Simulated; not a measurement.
# CuO2 (Cmcm): further runs, part 2 of 2

**3. Band structure, LDA**

Contents of input.yaml:

```yaml
crystal:
  lattice:
    - [1.412615, -5.210747, 0.0]
    - [1.412615, 5.210747, 0.0]
    - [0.0, 0.0, 4.343424]
  atoms:
    - { symbol: Cu, position: [0.167253, 0.832747, 0.75] }
    - { symbol: Cu, position: [0.832747, 0.167253, 0.25] }
    - { symbol: O, position: [0.78897, 0.21103, 0.75] }
    - { symbol: O, position: [0.21103, 0.78897, 0.25] }
    - { symbol: O, position: [0.551486, 0.448514, 0.75] }
    - { symbol: O, position: [0.448514, 0.551486, 0.25] }
hamiltonian:
  xc: lda
  pseudopotentials: { kind: paw }
kpoints:
  mp_grid: { grid: [10, 10, 6] }
  band_path:
    path:
      - [[0.0, 0.0, 0.0], [0.2683733209, 0.2683733209, 0.0], [0.0, 0.5, 0.0], [0.0, 0.5, 0.5], [0.2683733209, 0.2683733209, 0.5], [0.0, 0.0, 0.5], [0.0, 0.0, 0.0], [-0.5, 0.5, 0.0], [-0.2683733209, 0.7316266791, 0.0], [-0.2683733209, 0.7316266791, 0.5], [-0.5, 0.5, 0.5], [-0.5, 0.5, 0.0]]
      - [[0.0, 0.0, 0.5], [-0.5, 0.5, 0.5]]
    npoints: 14
scf:
  occupations: { method: fermi_dirac, width: 0.05 }
  n_extra_bands: 15
output:
  forces: true
  stress: true
  eigenvalues: true
  fatbands: true
  write_density: true
  write_potential: true
  elf: true
  volumetric_format: npy
```

Potentials or basis: built-in PAW.

Started as:

```bash
$ dft run input.yaml --threads 2 --pin off --max-ram 5632MiB --backend cpu --events-out ev --progress --plain --runs-dir out
```

Standard output:

```text
[... 77 lines left out ...]
  k-point 1: bands = ["-105.7220", "-105.7217", "-63.7718", "-63.7706", "-63.6578", "-63.6555", "-63.0444", "-63.0407", "-11.8277", "-10.4683", "-10.1310", "-9.5594", "0.7579", "1.0144", "1.2005", "1.2658", "1.3760", "2.9335", "3.4341", "3.7207", "3.9094", "4.0689", "4.4964", "4.7842", "4.8054", "4.9070", "5.3451", "5.7230", "5.9340", "6.6090", "6.7173", "6.8207", "8.0345", "8.2816", "13.2529", "17.0061", "17.1820", "18.2730", "19.0753", "19.7833", "22.0699", "23.5060", "24.4487", "25.6319", "26.2280", "26.4648"]
  k-point 2: bands = ["-105.7220", "-105.7218", "-63.7716", "-63.7709", "-63.6573", "-63.6560", "-63.0436", "-63.0415", "-11.5627", "-10.7800", "-10.0041", "-9.6722", "0.6818", "0.8929", "1.2863", "1.3505", "1.4767", "2.7000", "3.2475", "3.6351", "3.8919", "3.9668", "4.5955", "4.6649", "4.9984", "5.0574", "5.2912", "5.6281", "5.9135", "6.3467", "6.9784", "7.3611", "8.0913", "8.2317", "14.2115", "16.4637", "16.7800", "17.5814", "19.8165", "20.0663", "21.9475", "23.8436", "25.2929", "25.7753", "25.8555", "26.1291"]
  k-point 123: bands = ["-105.7219", "-105.7219", "-63.7712", "-63.7712", "-63.6567", "-63.6567", "-63.0426", "-63.0426", "-11.0586", "-11.0586", "-10.0143", "-10.0143", "1.3426", "1.3426", "1.4512", "1.4512", "1.9071", "1.9071", "3.0781", "3.0781", "3.8653", "3.8653", "4.4470", "4.4470", "4.9408", "4.9408", "5.1215", "5.1215", "6.4938", "6.4938", "7.1268", "7.1268", "8.2597", "8.2597", "16.2096", "16.2096", "16.4730", "16.4730", "21.4784", "21.4784", "22.4371", "22.4371", "23.6480", "23.6480", "25.6215", "25.6215"]
```

bands.tsv:

```text
[... 192 lines left out ...]
9.171586	-112.780132	-112.780132	-70.829501	-70.829501	-70.714929	-70.714929	-70.100850	-70.100850	-18.116884	-18.116884	-17.072521	-17.072521	-5.715698	-5.715698	-5.607075	-5.607075	-5.151180	-5.151180	-3.980132	-3.980132	-3.192968	-3.192968	-2.611250	-2.611250	-2.117476	-2.117476	-1.936759	-1.936759	-0.564506	-0.564506	0.068543	0.068543	1.201433	1.201433	9.151341	9.151341	9.414766	9.414766	14.420114	14.420114	15.378842	15.378842	16.589712	16.589712	18.563260	18.563260
```

rho_z.tsv:

```text
# z_ang	rho[e/angstrom^3]
# format = dft-planar-average/11
# lattice	1.412615000	-5.210747000	0.000000000
# lattice	1.412615000	5.210747000	0.000000000
# lattice	0.000000000	0.000000000	4.343424000
# sites	6
# site	29	1.412615000	3.467720864	3.257568000
# site	29	1.412615000	-3.467720864	1.085856000
# site	8	1.412615000	-3.011499121	3.257568000
# site	8	1.412615000	3.011499121	1.085856000
# site	8	1.412615000	-0.536561040	3.257568000
# site	8	1.412615000	0.536561040	1.085856000
0.000000	1.350649e-1
0.144781	1.534242e-1
0.289562	2.206297e-1
0.434342	3.735530e-1
0.579123	6.829676e-1
0.723904	1.231234e0
[... 22 lines left out ...]
4.053862	2.206297e-1
4.198643	1.534242e-1
```

Wall time 7.4 s (2 threads of AMD EPYC 9R45 (Zen 5), shared host); peak memory 0.71 GiB.

Results:

```
Free energy            : -15322.3437 eV
Pressure               : -14.9 GPa
Largest force          : 0.791 eV/Å
Band gap on the k mesh : none (metal or under the smearing width)
```

Forces on the atoms (eV/Å):
```
Cu   0.000 -0.016  0.000
Cu   0.000  0.016  0.000
O    0.000  0.791  0.000
O    0.000 -0.791  0.000
O    0.000 -0.644  0.000
O    0.000  0.644  0.000
```

Levels at the corners of the path, in eV from the Fermi level:
```csv
point,band 29,band 30,band 31,band 32,band 33,band 34
Γ,-1.10,-1.06,-0.62,-0.10,0.95,1.24
X,-1.82,-1.80,-1.27,0.32,0.55,0.57
S,-1.90,-1.72,-1.35,0.34,0.59,0.68
R,-0.80,-0.80,0.26,0.26,0.74,0.74
A,-0.80,-0.80,0.23,0.23,0.70,0.70
Z,-1.02,-1.02,0.29,0.29,1.11,1.11
Γ,-1.10,-1.06,-0.62,-0.10,0.95,1.24
Y,-1.26,-1.24,-0.97,0.37,1.11,1.24
X1,-1.82,-1.80,-1.27,0.32,0.55,0.57
A1,-0.80,-0.80,0.23,0.23,0.70,0.70
T,-0.56,-0.56,0.07,0.07,1.20,1.20
Y,-1.26,-1.24,-0.97,0.37,1.11,1.24
Z,-1.02,-1.02,0.29,0.29,1.11,1.11
T,-0.56,-0.56,0.07,0.07,1.20,1.20
```

Caveat: the pressure holds a Pulay correction of +1.1 GPa for the finite cutoff; the run has no spin polarisation; semilocal functionals often make such compounds metallic where correlation or magnetic order opens a gap, which also shifts bond lengths; the PAW data sets come from PBE, with cores solved anew for the run's functional, which leaves a small shift of forces and pressure. With open d or f shells a metallic result of LDA can be an artefact of self-interaction; +U or a hybrid may open a gap.

**4. Band structure, r2SCAN**

Changes to input.yaml since step 3:

```diff
@@ -13,3 +13,3 @@
 hamiltonian:
-  xc: lda
+  xc: r2scan
   pseudopotentials: { kind: paw }
@@ -29,6 +29,2 @@
   eigenvalues: true
-  fatbands: true
-  write_density: true
-  write_potential: true
-  elf: true
-  volumetric_format: npy
+  fatbands: false
```

Started as:

```bash
$ dft run input.yaml --threads 2 --pin off --max-ram 5632MiB --backend cpu --events-out ev --progress --plain --runs-dir out
```

Wall time 11 s (2 threads of AMD EPYC 9R45 (Zen 5), shared host); peak memory 0.84 GiB.

Results (log left out):

```yaml
Free_energy: -15526.8303 eV
Pressure: -9.3 GPa
Largest_force: 0.557 eV/Å
Band_gap_on_the_k_mesh: none (metal or under the smearing width)
```

Forces in eV/Å, atoms in the order of the input:
```
Cu   0.000 -0.004  0.000
Cu   0.000  0.004  0.000
O    0.000  0.557  0.000
O    0.000 -0.557  0.000
O    0.000 -0.423  0.000
O    0.000  0.423  0.000
```

Stress tensor (GPa, compression positive):
```
-13.03   0.00   0.00
  0.00  -9.33   0.00
  0.00   0.00  -5.45
```

Levels at the corners of the path, in eV from the Fermi level:
```
point  band 27  band 28  band 29  band 30  band 31  band 32  band 33  band 34  band 35  band 36
    Γ    -1.48    -1.42    -1.17    -1.13    -0.63    -0.10     1.12     1.41     6.60    11.09
    X    -2.55    -1.97    -1.87    -1.81    -1.36     0.31     0.72     0.73    10.76    11.43
    S    -2.39    -2.00    -1.93    -1.74    -1.45     0.33     0.76     0.84    10.94    11.36
    R    -3.01    -3.01    -0.82    -0.82     0.25     0.25     0.90     0.90    10.74    10.74
    A    -3.00    -3.00    -0.82    -0.82     0.22     0.22     0.85     0.85    10.78    10.78
    Z    -1.72    -1.72    -1.03    -1.03     0.27     0.27     1.27     1.27     9.26     9.26
    Γ    -1.48    -1.42    -1.17    -1.13    -0.63    -0.10     1.12     1.41     6.60    11.09
    Y    -2.05    -1.61    -1.29    -1.28    -1.01     0.35     1.28     1.41     8.22     9.06
   X1    -2.55    -1.97    -1.87    -1.81    -1.36     0.31     0.72     0.73    10.76    11.43
   A1    -3.00    -3.00    -0.82    -0.82     0.22     0.22     0.85     0.85    10.78    10.78
    T    -2.02    -2.02    -0.58    -0.58     0.04     0.04     1.37     1.37    10.11    10.11
    Y    -2.05    -1.61    -1.29    -1.28    -1.01     0.35     1.28     1.41     8.22     9.06
    Z    -1.72    -1.72    -1.03    -1.03     0.27     0.27     1.27     1.27     9.26     9.26
    T    -2.02    -2.02    -0.58    -0.58     0.04     0.04     1.37     1.37    10.11    10.11
```

Caveat: the run has no spin polarisation; semilocal functionals often make such compounds metallic where correlation or magnetic order opens a gap, which also shifts bond lengths; the PAW data sets come from PBE, with cores solved anew for the run's functional, which leaves a small shift of forces and pressure. With open d or f shells a metallic result of r2SCAN can be an artefact of self-interaction; +U or a hybrid may open a gap.

**5. Overview**

```tsv
task	level	k mesh	cutoff (eV)	points for each segment of the path	gap on the mesh (eV)	pressure (GPa)	largest force (eV/Å)
density of states	PBEsol	8 × 8 × 6	420	-	none	-8.7	0.51
band structure	LDA	10 × 10 × 6	420	14	none	-14.9	0.79
band structure	r2SCAN	10 × 10 × 6	500	14	none	-9.3	0.56
```

Alike in all rows: potentials or basis built-in PAW; no spin polarisation; cell as given; smearing fermi-dirac 0.05 eV.

Every run on the cell as given and a fine mesh finds a metal. The pressure there spans -14.9 GPa (LDA) to -8.7 GPa (PBEsol); a positive pressure means that this level wants a larger cell, a negative one a smaller.

Caveats: the run has no spin polarisation; semilocal functionals often make such compounds metallic where correlation or magnetic order opens a gap, which also shifts bond lengths; the PAW data sets come from PBE, with cores solved anew for the run's functional, which leaves a small shift of forces and pressure; the density of states is complete only up to the lowest level of the last band computed (some runs).

Total energies depend on the potentials used, so only differences within one code and one set of settings carry meaning.
